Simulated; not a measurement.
# YIn5Rh (P4/mmm): cell relaxations under several functionals

A script is to give cell relaxations under several functionals; the system is YIn5Rh (P4/mmm).

Computed with an electronic-structure code through its Python package. The levels of theory stand in the script.

## 1. The structure

The structure is tetragonal, space group P4/mmm (No. 123). The conventional cell has a = 4.638 Å, b = 4.638 Å, c = 7.443 Å, α = 90.00°, β = 90.00°, γ = 90.00°. Around Y (site symmetry 4/mmm) lie 12 In at 3.23 to 3.28 Å. In (site symmetry 2mm) has 2 Rh at 2.75 Å and 1 In at 2.96 Å as nearest neighbours. In (site symmetry 4/mmm) is surrounded by 8 In at 3.23 Å and 4 Y at 3.28 Å. Rh (site symmetry 4/mmm) is surrounded by 8 In at 2.75 Å.

No structure file is read: the coordinates are typed or built in the script.

## 2. The code

Contents of lattice_yin5rh.py:

```python
"""How the lattice of YIn5Rh depends on the functional."""

from dataclasses import dataclass

import dft
import numpy as np


@dataclass(frozen=True)
class RunConfig:
    kmesh: tuple[int, ...] = (6, 6, 4)
    filling: str = "fermi_dirac"
    sigma: float = 0.02
    beta: float = 0.2
    max_iterations: int = 100
    fmax: float = 0.001


cfg = RunConfig()

def edges_and_angles(cell):
    cell = np.asarray(cell)
    a, b, c = np.linalg.norm(cell, axis=1)
    cosines = cell[1] @ cell[2] / (b * c), cell[0] @ cell[2] / (a * c), cell[0] @ cell[1] / (a * b)
    return (a, b, c, *np.degrees(np.arccos(cosines)))

lattice = dft.Lattice.of(
    (4.637817, 0.0, 0.0),
    (0.0, 4.637817, 0.0),
    (0.0, 0.0, 7.442929),
)
sites = [
    ("Y", (0.0, 0.0, 0.0)),
    ("In", (0.0, 0.5, 0.301432)),
    ("In", (0.0, 0.5, 0.698568)),
    ("In", (0.5, 0.0, 0.301432)),
    ("In", (0.5, 0.0, 0.698568)),
    ("In", (0.5, 0.5, 0.0)),
    ("Rh", (0.0, 0.0, 0.5)),
]
structure = dft.Crystal(lattice=lattice)
for symbol, position in sites:
    structure = structure.atom(symbol, position)

calc = (
    structure.calculation()
    .kpoints(mesh=cfg.kmesh, center="monkhorst-pack")
    .occupations(cfg.filling, width=cfg.sigma)
    .mixing("broyden", beta=cfg.beta)
    .scf(max_iterations=cfg.max_iterations, self_checks="low")
    .relax(cell=True, force_tolerance=cfg.fmax, density_extrapolation="transplant")
)

levels = [("blyp", "d3bj"), ("lda", "none"), ("pbesol", "d3bj")]
print("level            a       b       c    alpha   beta  gamma  V/atom  steps")
for name, dispersion in levels:
    seen = []
    run = calc.functional(name, dispersion=dispersion).session().plan()
    result = run.execute(on_event=lambda e: seen.append(e) if e["event"] == "relax_step" else None)
    cell = result.lattice.cell_ang
    label = name if dispersion == "none" else f"{name}+{dispersion}"
    print("{:13s} {:7.4f} {:7.4f} {:7.4f} {:6.2f} {:6.2f} {:6.2f}".format(label, *edges_and_angles(cell)), f"{abs(np.linalg.det(cell)) / len(result.lattice.sites):7.3f} {len(seen):5d}")
```

## 3. What the engine is handed

The engine receives this input (first run):

```yaml
crystal:
  lattice:
    - [4.637817, 0.0, 0.0]
    - [0.0, 4.637817, 0.0]
    - [0.0, 0.0, 7.442929]
  atoms:
    - { symbol: "Y", position: [0.0, 0.0, 0.0] }
    - { symbol: In, position: [0.0, 0.5, 0.301432] }
    - { symbol: In, position: [0.0, 0.5, 0.698568] }
    - { symbol: In, position: [0.5, 0.0, 0.301432] }
    - { symbol: In, position: [0.5, 0.0, 0.698568] }
    - { symbol: In, position: [0.5, 0.5, 0.0] }
    - { symbol: Rh, position: [0.0, 0.0, 0.5] }
kpoints:
  mp_grid:
    grid: [6, 6, 4]
    shift: [0.5, 0.5, 0.5]
hamiltonian:
  xc: blyp
  dispersion: d3bj
scf:
  max_iter: 100
  self_checks: low
  mixing:
    algorithm: broyden
    beta: 0.2
  occupations:
    method: fermi_dirac
    width: 0.02
relax:
  f_tol: 0.001
  density_extrapolation: transplant
  cell: {}
```

## 4. Running it

Started as:

```console
$ python lattice_yin5rh.py
```

Standard output:

```text
level            a       b       c    alpha   beta  gamma  V/atom  steps
DeckWarning: basis.ecutwfc = 420 eV, auto-derived from the records' recommended cutoffs: set by Y (normal level)
blyp+d3bj      4.5980  4.5980  7.4776  90.00  90.00  90.00  22.584     6
lda            4.5397  4.5397  7.3122  90.00  90.00  90.00  21.528     7
pbesol+d3bj    4.5255  4.5255  7.3128  90.00  90.00  90.00  21.395     6
```

(Warnings from the package without file and line.)

Wall time 4.6 min (1 thread of Arm Neoverse N1, shared host); peak memory 0.56 GiB.

## 5. Inputs of later runs

The engine's inputs for the other runs:

Run 2, against run 1:

```diff
@@ -19,2 +19,2 @@
-  xc: blyp
-  dispersion: d3bj
+  xc: lda
+  dispersion: none
```

Run 3, against run 1:

```diff
@@ -19 +19 @@
-  xc: blyp
+  xc: pbesol
```

## 6. What each run gave

The 3 runs, in the order started:

| run | functional | dispersion | energy (eV/atom) | final volume (Å³/atom) | SCF cycles in all | CPU time (s) |
| --- | --- | --- | --- | --- | --- | --- |
| 1 | blyp | d3bj | -5479.4878 | 22.58 | 48 | 86 |
| 2 | lda | none | -5330.5112 | 21.53 | 58 | 96 |
| 3 | pbesol | d3bj | -5395.3305 | 21.40 | 57 | 92 |

Energies are free energies F = E - TS of the smeared occupations. Totals under unlike functionals or potentials can't be compared directly.

## 7. How the relaxation of run 1 went

The steps of the relaxation:

```csv
step,energy from step 1 (eV/cell),largest force component (eV/Å),pressure (GPa),volume (Å³)
1,0.0000,0.2072,-0.63,160.09
2,-0.0028,0.2376,0.40,156.86
3,-0.0160,0.0002,0.03,158.06
4,-0.0161,0.0023,0.01,158.08
5,-0.0162,0.0002,0.00,158.09
6,-0.0157,0.0002,0.00,158.09
```

Step 1 is the start. Step 6 repeats the geometry before it on a plane-wave basis chosen anew for that cell, so its energy need not be comparable with the rows above.

|  | before | after | change |
| --- | --- | --- | --- |
| a (Å) | 4.638 | 4.598 | -0.9 % |
| b (Å) | 4.638 | 4.598 | -0.9 % |
| c (Å) | 7.443 | 7.478 | +0.5 % |
| volume (Å³/atom) | 22.87 | 22.58 | -1.3 % |
| shortest distance (Å) | 2.750 | 2.749 | 0.0 % |
| space group (0.01 Å) | P4/mmm | P4/mmm | same |

Forces and stress were held to the start's 16 operations: a distortion of lower symmetry was not tested.

## 8. Path of the relaxation of run 3

Step by step:

| step | energy from step 1 (eV/cell) | largest force component (eV/Å) | pressure (GPa) | volume (Å³) |
| --- | --- | --- | --- | --- |
| 1 | 0.0000 | 0.0022 | -5.14 | 160.09 |
| 2 | -0.0306 | 0.0949 | 6.16 | 141.34 |
| 3 | -0.1768 | 0.0147 | -0.67 | 150.86 |
| 4 | -0.1793 | 0.0008 | -0.07 | 149.88 |
| 5 | -0.1794 | 0.0003 | 0.00 | 149.77 |
| 6 | -0.1765 | 0.0000 | 0.00 | 149.77 |

Step 1 is the start. Step 6 repeats the geometry before it on a plane-wave basis chosen anew for that cell, so its energy need not be comparable with the rows above.

|  | before | after | change |
| --- | --- | --- | --- |
| a (Å) | 4.638 | 4.526 | -2.4 % |
| b (Å) | 4.638 | 4.526 | -2.4 % |
| c (Å) | 7.443 | 7.313 | -1.7 % |
| volume (Å³/atom) | 22.87 | 21.40 | -6.4 % |
| shortest distance (Å) | 2.750 | 2.699 | -1.9 % |
| space group (0.01 Å) | P4/mmm | P4/mmm | same |

The run keeps the 16 symmetry operations of the start, so it could not have lowered the symmetry.

## 9. Outcome

| quantity | value |
| --- | --- |
| runs compared | 3 |
| relaxed volume | 21.40 (pbesol d3bj) to 22.58 Å³/atom (blyp d3bj) |

What this shows: From smallest to largest: PBEsol+D3BJ (21.40 Å³ an atom, -6.4 % against the start), LDA (21.53 Å³ an atom, -5.9 % against the start) and BLYP+D3BJ (22.58 Å³ an atom, -1.3 % against the start). The spread is 5.6 % in volume. In run 1, over 4 moves the cell shrank by 1.3 % in volume, and the space group stayed P4/mmm. In run 3, over 4 moves the cell shrank by 6.4 % in volume, and the space group stayed P4/mmm. Caveats:
- The run is spin-unpolarised.
- BLYP and dispersion corrections can be off by several per cent in the lattices of metals, and by several GPa in the pressure at a fixed cell.
- The mesh is modest for a metal, so energies can be off by several to tens of meV an atom and pressures by half a GPa or more; differences at equal mesh fare better.
- This cell is a computed structure, which may not be the phase found in nature.
